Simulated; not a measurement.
**CdAg: single points about a listed cell**

How do energy, forces, pressure and gap of CdAg change under random distortions, swapped elements? Each case is one self-consistent run.

Computed with an electronic-structure code (DFT PBEsol, scalar-relativistic, plane waves, PAW, unless a step's input says otherwise).

### 1 The system as given

The structure is orthorhombic, space group Amm2 (No. 38). Conventional cell: a = 4.760 Å, b = 2.951 Å, c = 5.400 Å, α = 90.00°, β = 90.00°, γ = 90.00°. Cd (site symmetry mm2) is surrounded by 6 Ag at 2.94 to 2.96 Å and 6 Cd at 2.95 to 3.08 Å. Ag (site symmetry mm2) is surrounded by 6 Cd at 2.94 to 2.96 Å and 6 Ag at 2.95 to 3.08 Å.

As a file:

```
Cd Ag
1.0
     4.75954    0.00000    0.00000
     0.00000    1.47540    2.70022
     0.00000   -1.47540    2.70022
Cd Ag
1 1
Direct
  0.50000 0.66056 0.66056
  0.00000 0.33944 0.33944
```

The structure comes from the Materials Project (structure only).

### 2 Substitution of an element, cell strained: Ag → Pd, first probe

What differs from the listed cell: Pd takes all sites of Ag, and lengths are scaled by 0.988 as a first guess of the size; strain xx, yy, zz, yz, xz, xy = -0.7, -0.7, -0.7, +0.0, +0.0, +0.0 %.

Input file input.yaml:

```yaml
crystal:
  lattice:
    - [4.6672572876, 0.0, 0.0]
    - [0.0, 1.4467882791, 2.6478635527]
    - [0.0, -1.4467882791, 2.6478635527]
  atoms:
    - { symbol: Cd, position: [0.5, 0.66055845, 0.66055845] }
    - { symbol: Pd, position: [0.0, 0.33944155, 0.33944155] }
basis:
  ecutwfc: 420
kpoints:
  mp_grid: { grid: [4, 8, 8] }
hamiltonian:
  xc: pbesol
scf:
  occupations: { method: gaussian, width: 0.1 }
output:
  forces: true
  stress: true
  eigenvalues: true
```

The log of the run (excerpt; [...] marks lines left out):

```text
Warning: RAYON_NUM_THREADS=1 ignored (pool sized by the plan → 1); use --threads N
[...]
Pseudopotentials: kind: paw
Pseudopotential: Cd, paw, valence charge 20, recommended cutoff 420 eV (normal), Cd.paw
Pseudopotential: Pd, paw, valence charge 18, recommended cutoff 420 eV (normal), Pd.paw
Functional definition: PBEsol
[...]
Crystal: 2 atoms, lattice volume = 35.760 Å³
Basis set: ecut = 420 eV, 695 PW (Γ), exchange–correlation on 64×48×48 points (8 copies of the dense FFT grid, shifted against one another)
Bands: 23, of which v1, the nominal top of the filled ones, is band 19 counted from 1 (18 counted from 0)
Symmetry: 4 space group operations
Space group: Amm2 (ITA 38), of the structure as read, at distance tolerance 3.3e-5 Å
k-points: 63 of 256 (time reversal used)
[...]
SCF iter   1: F=—  HF=-15091.191270 eV  |F-HF|=—  |Δ(HF+E_count)|=         —  Δρ=1.51e-2  dr2=1.08e-1  ethr=1.77e-3  ⟨swp⟩=5.2  Hψ=5779  notcnv=0
[...]
SCF iter   7: F=-15091.170963 eV  HF=-15091.170963 eV  |F-HF|=1.31e-8  |Δ(HF+E_count)|=   2.01e-7  Δρ=1.15e-5  dr2=4.34e-8  ethr=2.63e-10  ⟨swp⟩=3.5  Hψ=6222  notcnv=0
[...]
SCF converged after 7 iterations
Free energy (F): -15091.170963 eV
[...]
E sigma→0 (E₀):  -15091.166928 eV
Entropy (-TS):   -0.008069 eV (-4.034 meV/atom)
Fermi energy:    16.455582 eV
[...]
--- Forces (eV/Å), atoms counted from 1 ---
  atom   1  Cd     0.00000000     0.00000000     0.02230585
  atom   2  Pd     0.00000000    -0.00000000    -0.02229739
[...]
--- Stress (GPa, compression-positive) ---
      -12.782137      -0.000000      -0.000000
       -0.000000      -4.169969      -0.000000
       -0.000000      -0.000000      -7.598439
  P = ⅓ Tr σ = -8.1835 GPa (-81.835 kbar)
--- Band table (eV; the first three rows and the last of 63) ---
  k-point 0: bands = ["-85.8827", "-67.2558", "-46.9653", "-46.9639", "-46.9068", "-33.0731", "-32.9093", "-32.9078", "7.2521", "7.6712", "7.9754", "8.4573", "8.4586", "8.5439", "12.9255", "14.0864", "14.5790", "15.2437", "15.3508", "15.9946", "20.0437", "30.4344", "32.5096"]
[...]
```

Wall time 2 s (1 thread of an x86-64 CPU, shared host); peak memory 0.41 GiB.

### 3 One element swapped, cell strained: Ag → Pd

input.yaml, as its differences from that of step 2:

```diff
@@ -11,3 +11,3 @@
 kpoints:
-  mp_grid: { grid: [4, 8, 8] }
+  mp_grid: { grid: [10, 16, 16] }
 hamiltonian:
```

The log of the run (excerpt; [...] marks lines left out):

```text
Warning: RAYON_NUM_THREADS=1 ignored (pool sized by the plan → 1); use --threads N
[...]
[... 4 set-up lines as earlier in the session ...]
[...]
Crystal: 2 atoms, lattice volume = 35.760 Å³
Basis set: ecut = 420 eV, 695 PW (Γ), exchange–correlation on 64×48×48 points (8 copies of the dense FFT grid, shifted against one another)
Bands: 23, of which v1, the nominal top of the filled ones, is band 19 counted from 1 (18 counted from 0)
[... 2 set-up lines as earlier in the session ...]
k-points: 438 of 2560 (time reversal used)
[...]
SCF iter   1: F=—  HF=-15091.193821 eV  |F-HF|=—  |Δ(HF+E_count)|=         —  Δρ=1.27e-2  dr2=7.35e-2  ethr=1.77e-3  ⟨swp⟩=5.2  Hψ=40224  notcnv=0
[...]
SCF iter   7: F=-15091.180690 eV  HF=-15091.180690 eV  |F-HF|=1.22e-8  |Δ(HF+E_count)|=   1.39e-7  Δρ=9.80e-6  dr2=3.06e-8  ethr=2.63e-10  ⟨swp⟩=3.0  Hψ=39350  notcnv=0
[...]
SCF converged after 7 iterations
Free energy (F): -15091.180690 eV
[...]
E sigma→0 (E₀):  -15091.177489 eV
Entropy (-TS):   -0.006404 eV (-3.202 meV/atom)
Fermi energy:    16.506960 eV
[...]
--- Forces (eV/Å), atoms counted from 1 ---
  atom   1  Cd     0.00000000     0.00000000     0.01739314
  atom   2  Pd     0.00000000    -0.00000000    -0.01738828
[...]
--- Stress (GPa, compression-positive) ---
      -12.364885      -0.000000      -0.000000
       -0.000000      -3.998134      -0.000000
       -0.000000      -0.000000      -7.465438
  P = ⅓ Tr σ = -7.9428 GPa (-79.428 kbar)
--- Band table (eV; the first three rows and the last of 438) ---
  k-point 0: bands = ["-85.9034", "-67.1791", "-46.9890", "-46.9851", "-46.9243", "-33.0006", "-32.8409", "-32.8290", "7.2316", "7.6478", "7.9518", "8.4396", "8.4564", "8.5241", "12.9719", "14.1441", "14.6349", "15.2977", "15.4101", "15.9948", "20.0629", "30.4272", "32.5035"]
[...]
```

Wall time 11 s (1 thread of an x86-64 CPU, shared host); peak memory 0.63 GiB.

### 4 Substitution of an element, cell strained: Ag → Cu, first probe

The change: Cu takes all sites of Ag, and lengths are scaled by 0.973 as a first guess of the size; strain xx, yy, zz, yz, xz, xy = -1.6, -1.6, -1.6, +0.0, +0.0, +0.0 %.

Input file input.yaml:

```yaml
crystal:
  lattice:
    - [4.558699426, 0.0, 0.0]
    - [0.0, 1.413136772, 2.5862756891]
    - [0.0, -1.413136772, 2.5862756891]
  atoms:
    - { symbol: Cd, position: [0.5, 0.66055845, 0.66055845] }
    - { symbol: Cu, position: [0.0, 0.33944155, 0.33944155] }
basis:
  ecutwfc: 420
kpoints:
  mp_grid: { grid: [4, 8, 8] }
hamiltonian:
  xc: pbesol
scf:
  occupations: { method: gaussian, width: 0.1 }
output:
  forces: true
  stress: true
  eigenvalues: true
```

The log of the run (excerpt; [...] marks lines left out):

```text
[...]
SCF converged after 6 iterations
Free energy (F): -14772.511044 eV
[...]
E sigma→0 (E₀):  -14772.509957 eV
Entropy (-TS):   -0.002174 eV (-1.087 meV/atom)
Fermi energy:    15.191951 eV
[...]
--- Forces (eV/Å), atoms counted from 1 ---
  atom   1  Cd     0.00000000     0.00000000     0.03315500
  atom   2  Cu     0.00000000     0.00000000    -0.03314628
[...]
--- Stress (GPa, compression-positive) ---
       -7.312724       0.000000       0.000000
        0.000000      -3.696076       0.000000
        0.000000       0.000000      -6.285913
  P = ⅓ Tr σ = -5.7649 GPa (-57.649 kbar)
--- Band table (eV; the first three rows and the last of 63) ---
  k-point 0: bands = ["-96.8717", "-87.7377", "-54.4716", "-54.3625", "-54.3624", "-48.8063", "-48.8029", "-48.7597", "5.2647", "5.7740", "6.1204", "6.1844", "6.6972", "6.7815", "11.7653", "12.5324", "12.7431", "12.9552", "13.0012", "13.6134", "16.6475", "28.8050", "30.4705", "31.2375"]
[...]
```

Run time: 1.8 s. Hardware: 1 thread of an x86-64 CPU, shared host; peak memory 0.4 GiB.

### 5 One element swapped, cell strained: Ag → Cu

input.yaml, as its differences from that of step 4:

```diff
@@ -11,3 +11,3 @@
 kpoints:
-  mp_grid: { grid: [4, 8, 8] }
+  mp_grid: { grid: [10, 16, 16] }
 hamiltonian:
```

The log of the run (excerpt; [...] marks lines left out):

```text
Warning: RAYON_NUM_THREADS=1 ignored (pool sized by the plan → 1); use --threads N
[...]
[... 2 set-up lines as earlier in the session ...]
Pseudopotential: Cu, paw, valence charge 19, recommended cutoff 420 eV (normal), Cu.paw
[... 1 set-up line as earlier in the session ...]
[...]
Crystal: 2 atoms, lattice volume = 33.322 Å³
Basis set: ecut = 420 eV, 635 PW (Γ), exchange–correlation on 64×40×40 points (8 copies of the dense FFT grid, shifted against one another)
Bands: 24, of which v1, the nominal top of the filled ones, is band 20 counted from 1 (19 counted from 0)
[... 1 set-up line as earlier in the session ...]
Space group: Amm2 (ITA 38), of the structure as read, at distance tolerance 3.2e-5 Å
k-points: 438 of 2560 (time reversal used)
[...]
SCF iter   1: F=—  HF=-14772.525780 eV  |F-HF|=—  |Δ(HF+E_count)|=         —  Δρ=1.38e-2  dr2=3.69e-2  ethr=1.77e-3  ⟨swp⟩=5.6  Hψ=39743  notcnv=0
[...]
SCF iter   7: F=-14772.517938 eV  HF=-14772.517938 eV  |F-HF|=1.30e-8  |Δ(HF+E_count)|=   5.21e-8  Δρ=6.33e-6  dr2=1.90e-8  ethr=2.56e-10  ⟨swp⟩=5.0  Hψ=34901  notcnv=0
[...]
SCF converged after 7 iterations
Free energy (F): -14772.517938 eV
[...]
E sigma→0 (E₀):  -14772.515814 eV
Entropy (-TS):   -0.004249 eV (-2.124 meV/atom)
Fermi energy:    15.124113 eV
[...]
--- Forces (eV/Å), atoms counted from 1 ---
  atom   1  Cd     0.00000000     0.00000000     0.01957929
  atom   2  Cu     0.00000000     0.00000000    -0.01957001
[...]
--- Stress (GPa, compression-positive) ---
       -8.213554       0.000000       0.000000
        0.000000      -3.155980       0.000000
        0.000000       0.000000      -5.797953
  P = ⅓ Tr σ = -5.7225 GPa (-57.225 kbar)
--- Band table (eV; the first three rows and the last of 438) ---
  k-point 0: bands = ["-96.9078", "-87.6936", "-54.5011", "-54.4049", "-54.4010", "-48.7550", "-48.7544", "-48.7269", "5.3095", "5.8277", "6.1739", "6.1831", "6.7336", "6.8207", "11.7333", "12.4877", "12.6994", "12.9225", "12.9647", "13.6134", "16.6417", "28.8208", "30.4868", "31.2309"]
[...]
```

Wall time 11 s (1 thread of an x86-64 CPU, shared host); peak memory 0.65 GiB.

### 6 Substitution of an element, cell strained: Ag → Cu, first probe

The change: Cu takes all sites of Ag, and lengths are scaled by 0.973 as a first guess of the size; strain xx, yy, zz, yz, xz, xy = +1.5, +1.5, +1.5, +0.0, +0.0, +0.0 %.

Input file input.yaml:

```yaml
crystal:
  lattice:
    - [4.6988823162, 0.0, 0.0]
    - [0.0, 1.4565916214, 2.6658053021]
    - [0.0, -1.4565916214, 2.6658053021]
  atoms:
    - { symbol: Cd, position: [0.5, 0.66055845, 0.66055845] }
    - { symbol: Cu, position: [0.0, 0.33944155, 0.33944155] }
basis:
  ecutwfc: 420
kpoints:
  mp_grid: { grid: [4, 8, 8] }
hamiltonian:
  xc: pbesol
scf:
  occupations: { method: gaussian, width: 0.1 }
output:
  forces: true
  stress: true
  eigenvalues: true
```

The log of the run (excerpt; [...] marks lines left out):

```text
Warning: RAYON_NUM_THREADS=1 ignored (pool sized by the plan → 1); use --threads N
[...]
[... 4 set-up lines as earlier in the session ...]
[...]
Crystal: 2 atoms, lattice volume = 36.491 Å³
Basis set: ecut = 420 eV, 711 PW (Γ), exchange–correlation on 64×48×48 points (8 copies of the dense FFT grid, shifted against one another)
Bands: 24, of which v1, the nominal top of the filled ones, is band 20 counted from 1 (19 counted from 0)
[... 2 set-up lines as earlier in the session ...]
k-points: 63 of 256 (time reversal used)
[...]
SCF iter   1: F=—  HF=-14772.350346 eV  |F-HF|=—  |Δ(HF+E_count)|=         —  Δρ=1.31e-2  dr2=3.71e-2  ethr=1.77e-3  ⟨swp⟩=5.6  Hψ=5772  notcnv=0
[...]
SCF iter   6: F=-14772.341676 eV  HF=-14772.341676 eV  |F-HF|=2.23e-9  |Δ(HF+E_count)|=   6.90e-8  Δρ=3.73e-6  dr2=4.13e-9  ethr=1.86e-10  ⟨swp⟩=5.1  Hψ=5072  notcnv=0
[...]
SCF converged after 6 iterations
Free energy (F): -14772.341676 eV
[...]
E sigma→0 (E₀):  -14772.340191 eV
Entropy (-TS):   -0.002970 eV (-1.485 meV/atom)
Fermi energy:    13.479183 eV
[...]
--- Forces (eV/Å), atoms counted from 1 ---
  atom   1  Cd     0.00000000     0.00000000     0.03899830
  atom   2  Cu     0.00000000    -0.00000000    -0.03899161
[...]
--- Stress (GPa, compression-positive) ---
      -12.366609       0.000000       0.000000
        0.000000      -9.447632       0.000000
        0.000000       0.000000     -10.493279
  P = ⅓ Tr σ = -10.7692 GPa (-107.692 kbar)
--- Band table (eV; the first three rows and the last of 63) ---
  k-point 0: bands = ["-98.3920", "-89.2758", "-55.9893", "-55.8940", "-55.8895", "-50.3528", "-50.3494", "-50.3054", "3.9746", "4.3361", "4.6241", "5.0565", "5.1073", "5.1771", "10.3353", "11.0371", "11.2203", "11.3968", "11.4363", "12.1808", "14.6325", "26.4771", "28.1635", "28.5275"]
[...]
```

It took 1.9 s on 1 thread of an x86-64 CPU, shared host; peak memory 0.42 GiB.

### 7 Substitution of an element, cell strained: Ag → Cu

input.yaml, as its differences from that of step 6:

```diff
@@ -11,3 +11,3 @@
 kpoints:
-  mp_grid: { grid: [4, 8, 8] }
+  mp_grid: { grid: [10, 16, 16] }
 hamiltonian:
```

The log of the run (excerpt; [...] marks lines left out):

```text
Warning: RAYON_NUM_THREADS=1 ignored (pool sized by the plan → 1); use --threads N
[...]
[... 4 set-up lines as earlier in the session ...]
[...]
Crystal: 2 atoms, lattice volume = 36.491 Å³
Basis set: ecut = 420 eV, 711 PW (Γ), exchange–correlation on 64×48×48 points (8 copies of the dense FFT grid, shifted against one another)
Bands: 24, of which v1, the nominal top of the filled ones, is band 20 counted from 1 (19 counted from 0)
[... 2 set-up lines as earlier in the session ...]
k-points: 438 of 2560 (time reversal used)
[...]
SCF iter   1: F=—  HF=-14772.357445 eV  |F-HF|=—  |Δ(HF+E_count)|=         —  Δρ=1.33e-2  dr2=3.77e-2  ethr=1.77e-3  ⟨swp⟩=5.7  Hψ=40090  notcnv=0
[...]
SCF iter   7: F=-14772.349822 eV  HF=-14772.349822 eV  |F-HF|=3.80e-8  |Δ(HF+E_count)|=   6.64e-8  Δρ=9.31e-6  dr2=6.11e-8  ethr=2.56e-10  ⟨swp⟩=5.0  Hψ=36367  notcnv=0
[...]
SCF converged after 7 iterations
Free energy (F): -14772.349822 eV
[...]
E sigma→0 (E₀):  -14772.347515 eV
Entropy (-TS):   -0.004614 eV (-2.307 meV/atom)
Fermi energy:    13.413556 eV
[...]
--- Forces (eV/Å), atoms counted from 1 ---
  atom   1  Cd     0.00000000     0.00000000     0.02757540
  atom   2  Cu     0.00000000    -0.00000000    -0.02756043
[...]
--- Stress (GPa, compression-positive) ---
      -13.135412       0.000000       0.000000
        0.000000      -8.768998       0.000000
        0.000000       0.000000     -10.206919
  P = ⅓ Tr σ = -10.7038 GPa (-107.038 kbar)
--- Band table (eV; the first three rows and the last of 438) ---
  k-point 0: bands = ["-98.4232", "-89.2315", "-56.0137", "-55.9301", "-55.9248", "-50.3019", "-50.3002", "-50.2720", "4.0181", "4.3896", "4.6779", "5.0577", "5.1446", "5.2161", "10.3070", "10.9968", "11.1808", "11.3670", "11.4045", "12.1805", "14.6274", "26.4857", "28.1859", "28.5216"]
[...]
```

Run time: 12 s. Hardware: 1 thread of an x86-64 CPU, shared host; peak memory 0.67 GiB.

### 8 Random moves and strain, cell strained

The change: strain xx, yy, zz, yz, xz, xy = +5.6, +4.1, +0.4, -0.6, -0.3, -2.5 %; atoms moved by 0.15 Å root mean square, at most 0.15 Å.

Input file input.yaml:

```yaml
crystal:
  lattice:
    - [5.0263613648, -0.1173702927, -0.0159444639]
    - [-0.045428978, 1.5190058229, 2.7006984326]
    - [0.0273375113, -1.5536226294, 2.7196129986]
  atoms:
    - { symbol: Cd, position: [0.4735520741, 0.6596701103, 0.6345378603] }
    - { symbol: Ag, position: [0.0264479259, 0.3403298897, 0.3654621397] }
basis:
  ecutwfc: 420
kpoints:
  mp_grid: { grid: [8, 14, 14] }
hamiltonian:
  xc: pbesol
scf:
  occupations: { method: gaussian, width: 0.1 }
output:
  forces: true
  stress: true
  eigenvalues: true
```

The log of the run (excerpt; [...] marks lines left out):

```text
Warning: RAYON_NUM_THREADS=1 ignored (pool sized by the plan → 1); use --threads N
[...]
[... 2 set-up lines as earlier in the session ...]
Pseudopotential: Ag, paw, valence charge 19, recommended cutoff 420 eV (normal), Ag.paw
[... 1 set-up line as earlier in the session ...]
[...]
Crystal: 2 atoms, lattice volume = 41.831 Å³
Basis set: ecut = 420 eV, 813 PW (Γ), exchange–correlation on 72×48×48 points (8 copies of the dense FFT grid, shifted against one another)
Bands: 24, of which v1, the nominal top of the filled ones, is band 20 counted from 1 (19 counted from 0)
Symmetry: 1 space group operations
Space group: P1 (ITA 1), of the structure as read, at distance tolerance 3.5e-5 Å
k-points: 788 of 1568 (time reversal used)
[...]
SCF iter   1: F=—  HF=-15706.150506 eV  |F-HF|=—  |Δ(HF+E_count)|=         —  Δρ=7.29e-3  dr2=1.96e-2  ethr=1.77e-3  ⟨swp⟩=5.6  Hψ=71671  notcnv=0
[...]
SCF iter   7: F=-15706.145076 eV  HF=-15706.145076 eV  |F-HF|=1.49e-8  |Δ(HF+E_count)|=   9.86e-8  Δρ=6.02e-6  dr2=2.18e-8  ethr=2.56e-10  ⟨swp⟩=5.7  Hψ=73615  notcnv=0
[...]
SCF converged after 7 iterations
Free energy (F): -15706.145076 eV
[...]
E sigma→0 (E₀):  -15706.143369 eV
Entropy (-TS):   -0.003415 eV (-1.708 meV/atom)
Fermi energy:    14.105534 eV
[...]
--- Forces (eV/Å), atoms counted from 1 ---
  atom   1  Cd     0.70076163     0.00821542     0.20817421
  atom   2  Ag    -0.70076620    -0.00821900    -0.20817737
[...]
--- Stress (GPa, compression-positive) ---
       -6.737367       0.205779       1.620479
        0.205779      -6.756083       0.018568
        1.620479       0.018568      -6.047301
  P = ⅓ Tr σ = -6.5136 GPa (-65.136 kbar)
--- Band table (eV; the first three rows and the last of 788) ---
  k-point 0: bands = ["-88.5711", "-77.8057", "-49.6460", "-49.6443", "-49.6334", "-41.3492", "-41.2641", "-41.2539", "4.8474", "5.1903", "5.2876", "5.6772", "5.7526", "6.0908", "8.8203", "9.5847", "9.7061", "10.2617", "10.2853", "12.9205", "14.8438", "26.9509", "28.2703", "28.5340"]
[...]
```

It took 24 s on 1 thread of an x86-64 CPU, shared host; peak memory 0.97 GiB.

### 9 Summary of results

| step | case | energy (meV/atom) | pressure (GPa) | largest force (eV/Å) | gap on the mesh (eV) |
| --- | --- | --- | --- | --- | --- |
|  | listed cell, run earlier | 0 | -3.4 | 0.02 | 0.00 |
| 3 | one element swapped, cell strained: Ag → Pd | n/a | -7.9 | 0.02 | 0.00 |
| 5 | one element swapped, cell strained: Ag → Cu | n/a | -5.7 | 0.02 | 0.00 |
| 7 | substitution of an element, cell strained: Ag → Cu | n/a | -10.7 | 0.03 | 0.00 |
| 8 | random moves and strain, cell strained | +128.0* | -6.5 | 0.73 | 0.00 |

Energies are counted from the listed cell, with the smearing taken to zero; a star marks another k mesh, which can shift energies by itself, so starred rows don't rank against the others. Other atoms or functionals have another zero of energy (n/a). A gap of 0.00 means none on the mesh at this level.

At the listed geometry the pressure is -3.4 GPa and the largest force 0.02 eV/Å: not this functional's equilibrium. 
